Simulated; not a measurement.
# LiFeN (P-6m2): a series of runs

Runs on LiFeN. Level: PBE. Tasks: single point.

Everything below comes from runs of the program. Logs are shortened: lines on timing, memory, paths and dates and some standing lists are left out, and cuts for length are marked.

## Step 1: Starting point

The structure is hexagonal, space group P-6m2 (No. 187). The conventional cell has a = 3.101 Å, b = 3.101 Å, c = 4.145 Å, α = 90.00°, β = 90.00°, γ = 120.00°. Fe (site symmetry -6m2) is surrounded by 3 N at 1.79 Å. Around N (site symmetry -6m2) lie 3 Fe at 1.79 Å. Li (site symmetry -6m2) is surrounded by 2 N at 2.07 Å.

The cell comes from a database or a generator and needn't be the stable form of this composition.

## Step 2: Single point, PBE

The input, input.yaml:

```yaml
crystal:
  lattice:
    - [3.1006003459, 0.0, 0.0]
    - [-1.5503001729, 2.6851986665, 0.0]
    - [0.0, 0.0, 4.145339]
  atoms:
    - { symbol: Fe, position: [0.3333333333, 0.6666666667, 0.5] }
    - { symbol: "N", position: [0.0, 0.0, 0.5] }
    - { symbol: Li, position: [0.0, 0.0, 0.0] }
hamiltonian:
  xc: pbe
  pseudopotentials: { kind: paw }
kpoints:
  mp_grid: { grid: [10, 10, 7] }
scf:
  occupations: { method: fermi_dirac, width: 0.05 }
output:
  forces: true
  stress: true
  eigenvalues: true
```

Potentials or basis: built-in PAW.

Command:

```
dft run input.yaml --threads 2 --pin off --max-ram 5632MiB --backend cpu --events-out ev --progress --plain --runs-dir out
```

Log:

```text
Warning: RAYON_NUM_THREADS=2 ignored (pool sized by the plan → 2); use --threads N
Engine: dft, aarch64-unknown-linux-gnu
Pseudopotentials: kind: paw
Pseudopotential: Fe, paw, valence charge 16, recommended cutoff 420 eV (normal), Fe.paw
Pseudopotential: N, paw, valence charge 5, recommended cutoff 420 eV (normal), N.paw
Pseudopotential: Li, paw, valence charge 3, recommended cutoff 420 eV (normal), Li.paw
Functional definition: PBE
  parameter kappa = 0.804
  parameter beta = 0.06672455060314922
  exchange = pbe_x(kappa = kappa, mu = beta*pi^2/3)
  correlation = pbe_c(beta = beta)
Crystal: 3 atoms, lattice volume = 34.513 Å³
Basis set: ecut = 420 eV, 685 PW (Γ), exchange–correlation on 48×48×60 points (8 copies of the dense FFT grid, shifted against one another)
Bands: 16, of which v1, the nominal top of the filled ones, is band 12 counted from 1 (11 counted from 0)
Symmetry: 12 space group operations
Space group: P-6m2 (ITA 187), of the structure as read, at distance tolerance 3.3e-5 Å
k-points: 56 of 700 (time reversal used)
Non-local potential: Fe, projectors of the file, l = 0: 3, l = 1: 2, l = 2: 3, l = 3: 1
Non-local potential: N, projectors of the file, l = 0: 2, l = 1: 2, l = 2: 1
Non-local potential: Li, projectors of the file, l = 0: 3, l = 1: 2, l = 2: 1
PAW form: soft (Blöchl's): semilocal exchange-correlation on the pseudo side does not see the compensation charge
PAW one-centre angular grid: Fe, 590 points (default); XC on 64 Gauss nodes
PAW one-centre angular grid: N, 110 points (default); XC on 64 Gauss nodes
PAW one-centre angular grid: Li, 110 points (default); XC on 64 Gauss nodes
Initial density: superposition of atomic densities (neutral atoms: chi_scale 0, normalization atom), corrected by the library's trained network
Initial wavefunctions: pseudopotential atomic-orbital guess
Functional: x = pbe(κ = 0.804, μ = 0.2195149727645171), c = pbe(β = 0.06672455060314922)
SCF iter   1: F=—  HF=-5069.660468 eV  |F-HF|=—  |Δ(HF+E_count)|=         —  Δρ=2.13e-2  dr2=1.56e-1  ethr=1.77e-3  ⟨swp⟩=4.0  Hψ=3814  notcnv=0
preconditioner: auto → none  [metal: Δε(μ)=0.071 eV  Ē_g=7.972 eV  σ=0.050 eV  W_gap=0.34  n_scr=8 (ndim 8)  ℏωp=23.6 eV  f_vac=0.005  D(μ)=2.18/eV (n_scr^D=22)  sad-step TF]
SCF iter   2: F=—  HF=-5069.651159 eV  |F-HF|=—  |Δ(HF+E_count)|=   9.31e-3  Δρ=1.32e-2  dr2=6.74e-2  ethr=6.49e-4  ⟨swp⟩=2.0  Hψ=1463  notcnv=0
SCF iter   3: F=—  HF=-5069.644374 eV  |F-HF|=—  |Δ(HF+E_count)|=   6.79e-3  Δρ=3.47e-3  dr2=1.65e-3  ethr=2.81e-4  ⟨swp⟩=2.0  Hψ=1099  notcnv=0
SCF iter   4: F=—  HF=-5069.643988 eV  |F-HF|=—  |Δ(HF+E_count)|=   3.86e-4  Δρ=2.97e-4  dr2=2.54e-5  ethr=6.87e-6  ⟨swp⟩=1.4  Hψ=969  notcnv=0
SCF iter   5: F=—  HF=-5069.643979 eV  |F-HF|=—  |Δ(HF+E_count)|=   9.00e-6  Δρ=1.29e-4  dr2=2.83e-6  ethr=1.06e-7  ⟨swp⟩=2.4  Hψ=1402  notcnv=0
SCF iter   6: F=-5069.643980 eV  HF=-5069.643980 eV  |F-HF|=6.34e-9  |Δ(HF+E_count)|=   7.40e-7  Δρ=9.51e-6  dr2=1.94e-8  ethr=4.17e-10  ⟨swp⟩=3.3  Hψ=3724  notcnv=0
SCF 1 converged in 6 iterations: F = -5069.643980 eV  dr2 = 1.94e-8
SCF converged after 6 iterations
Free energy (F): -5069.643980 eV
Harris-Foulkes:  -5069.643980 eV  (|F-HF|=6.34e-9)
Internal energy: -5069.626241 eV  (E = F + TS)
E sigma→0 (E₀):  -5069.635110 eV
Entropy (-TS):   -0.017739 eV (-5.913 meV/atom)
Fermi energy:    8.864222 eV
--- Per-component energies (eV) ---
  E_band       = -444.917073
  E_kinetic    = 505.642650
  E_local      = -3674.387162  (includes V_loc(G=0)·N_el)
  E_nonlocal   = 228.347746
  E_hartree    = 1532.640661
  E_xc         = -188.653517
  E_vxc        = -241.956103  (∫ρ·V_xc dr)
  E_paw        = -1512.558779  (= ΣΔE_a)
  E_vpaw       = -327.846328  (= ΣTr[D̂ρ^β])
  E_aug_tail   = 0.000690  (compensation charges beyond the density's cutoff)
  E_ewald      = -1960.658530
  E_smearing   = -0.017739  (= −TS)
  E_closure    = -0.000000  (closes the sum)
  Σ components = -5069.643980   (vs F -5069.643980, Δ=0.00e0)
--- Forces (eV/Å), atoms counted from 1 ---
  atom   1  Fe    -0.00000000     0.00000000     0.00000000
  atom   2  N     -0.00000000     0.00000000     0.00000000
  atom   3  Li     0.00000000    -0.00000000     0.00000000
  max |Σ_I F_I| component: 6.57e-16 eV/Å
--- Stress (GPa, compression-positive) ---
       -1.404570      -0.000000       0.000000
       -0.000000      -1.404570       0.000000
        0.000000       0.000000      -0.597936
  P = ⅓ Tr σ = -1.1357 GPa (-11.357 kbar)
--- Band table (eV; the first three rows and the last of 56) ---
  k-point 0: bands = ["-78.4154", "-44.8321", "-44.8321", "-43.8240", "-36.8967", "-7.4612", "2.5639", "2.5639", "3.9366", "6.1483", "8.0688", "8.0688", "11.1035", "12.6355", "12.6355", "17.0271"]
  k-point 1: bands = ["-78.4154", "-44.8321", "-44.8321", "-43.8241", "-36.8966", "-7.4665", "2.5676", "2.5676", "3.8034", "6.4580", "8.0588", "8.0588", "11.1114", "12.6434", "12.6434", "15.8926"]
  k-point 2: bands = ["-78.4154", "-44.8321", "-44.8321", "-43.8244", "-36.8961", "-7.4786", "2.5756", "2.5756", "3.5793", "7.1241", "8.0366", "8.0366", "11.1311", "12.6607", "12.6607", "14.5623"]
  k-point 55: bands = ["-78.4108", "-44.8757", "-44.8622", "-43.8185", "-36.8842", "-6.3362", "3.2434", "3.8800", "4.0839", "6.6409", "6.9700", "8.4370", "8.7831", "10.1476", "10.9671", "13.3490"]
```

It took 1.8 s on 2 threads of Arm Neoverse V1, shared host; peak memory 0.33 GiB.

Results:

```
Free energy            : -5069.6440 eV
Pressure               : -1.1 GPa
Band gap on the k mesh : none (metal or under the smearing width)
```

Caveat: the pressure holds a Pulay correction of +0.4 GPa for the finite cutoff; the run has no spin polarisation. With open d or f shells a metallic result of PBE can be an artefact of self-interaction; +U or a hybrid may open a gap.

## Step 3: Single point, PBE, collinear spin, ferromagnetic start

input.yaml: that of step 2 with these lines changed.

```diff
@@ -6,3 +6,3 @@
   atoms:
-    - { symbol: Fe, position: [0.3333333333, 0.6666666667, 0.5] }
+    - { symbol: Fe, position: [0.3333333333, 0.6666666667, 0.5], spin: 3.0 }
     - { symbol: "N", position: [0.0, 0.0, 0.5] }
@@ -12,2 +12,4 @@
   pseudopotentials: { kind: paw }
+magnetization:
+  spin_polarized: true
 kpoints:
```

Potentials or basis: built-in PAW.

Command:

```
dft run input.yaml --threads 2 --pin off --max-ram 5632MiB --backend cpu --events-out ev --progress --plain --runs-dir out
```

Wall time 10 s (2 threads of Arm Neoverse V1, shared host); peak memory 0.36 GiB.

It converged, with:

```yaml
Free_energy: -5069.6440 eV
Pressure: -1.1 GPa
Band_gap_on_the_k_mesh: none (metal or under the smearing width)
Net_moment: -0.11 μB per cell
Absolute_moment: 0.12 μB per cell
Site_moments: Fe -0.10; N +0.00; Li +0.00 μB
```

Stress tensor (GPa, compression positive):
```
-1.40  0.00  0.00
 0.00 -1.40  0.00
 0.00  0.00 -0.59
```

Levels at points of the mesh, in eV from the Fermi level:
Spin up:
| k point | band 10 | band 11 | band 12 | band 13 | band 14 | band 15 |
| --- | --- | --- | --- | --- | --- | --- |
| (0.00, 0.00, 0.00) | -2.70 | -0.75 | -0.75 | 2.26 | 3.81 | 3.81 |
| (0.00, -0.50, 0.00) | -1.73 | -1.07 | -0.97 | 0.34 | 0.76 | 4.23 |
Spin down:
| k point | band 9 | band 10 | band 11 | band 12 | band 13 | band 14 | band 15 | band 16 |
| --- | --- | --- | --- | --- | --- | --- | --- | --- |
| (0.00, 0.00, 0.00) | -4.93 | -2.73 | -0.85 | -0.85 | 2.22 | 3.73 | 3.73 | 8.16 |
| (0.00, -0.50, 0.00) | -4.56 | -1.80 | -1.17 | -1.06 | 0.24 | 0.69 | 4.23 | 6.01 |

Caveat: the pressure holds a Pulay correction of +0.4 GPa for the finite cutoff; the starting moments weren't kept.

## Step 4: Single point, PBE, collinear spin, random start

input.yaml: that of step 3 with these lines changed.

```diff
@@ -6,3 +6,3 @@
   atoms:
-    - { symbol: Fe, position: [0.3333333333, 0.6666666667, 0.5], spin: 3.0 }
+    - { symbol: Fe, position: [0.3333333333, 0.6666666667, 0.5], spin: 0.55 }
     - { symbol: "N", position: [0.0, 0.0, 0.5] }
```

Command:

```
dft run input.yaml --threads 2 --pin off --max-ram 5632MiB --backend cpu --events-out ev --progress --plain --runs-dir out
```

Run time: 7.1 s. Hardware: 2 threads of Arm Neoverse V1, shared host; peak memory 0.36 GiB.

It converged, with:

```yaml
Free_energy: -5069.6440 eV
Pressure: -1.1 GPa
Band_gap_on_the_k_mesh: none (metal or under the smearing width)
Net_moment: 0.11 μB per cell
Absolute_moment: 0.12 μB per cell
Site_moments: Fe +0.10; N -0.00; Li -0.00 μB
```

Stress tensor (GPa, compression positive):
```
-1.40  0.00  0.00
 0.00 -1.40  0.00
 0.00  0.00 -0.59
```

Levels at points of the mesh, in eV from the Fermi level:
Spin up:
```tsv
k point	band 10	band 11	band 12	band 13	band 14	band 15
(0.00, 0.00, 0.00)	-2.73	-0.85	-0.85	2.22	3.73	3.73
(0.00, -0.50, 0.00)	-1.80	-1.17	-1.06	0.24	0.69	4.23
```
Spin down:
| k point | band 10 | band 11 | band 12 | band 13 | band 14 | band 15 |
| --- | --- | --- | --- | --- | --- | --- |
| (0.00, 0.00, 0.00) | -2.70 | -0.75 | -0.75 | 2.26 | 3.81 | 3.81 |
| (0.00, -0.50, 0.00) | -1.73 | -1.07 | -0.97 | 0.34 | 0.76 | 4.23 |

Caveat: the pressure holds a Pulay correction of +0.4 GPa for the finite cutoff.

## Step 5: Summary

```csv
spin,gap on the mesh (eV),pressure (GPa),moment (μB)
off,none,-1.1,-
"collinear, ferromagnetic start",none,-1.1,0.11
"collinear, random start",none,-1.1,0.11
```

Alike in all rows: task single point; level PBE; potentials or basis built-in PAW; cell as given; k mesh 10 × 10 × 7; cutoff (eV) 420; smearing fermi-dirac 0.05 eV.

Every run on the cell as given and a fine mesh finds a metal.

Caveats: the starting moments weren't kept (some runs).

Total energies depend on the potentials used, so only differences within one code and one set of settings carry meaning.
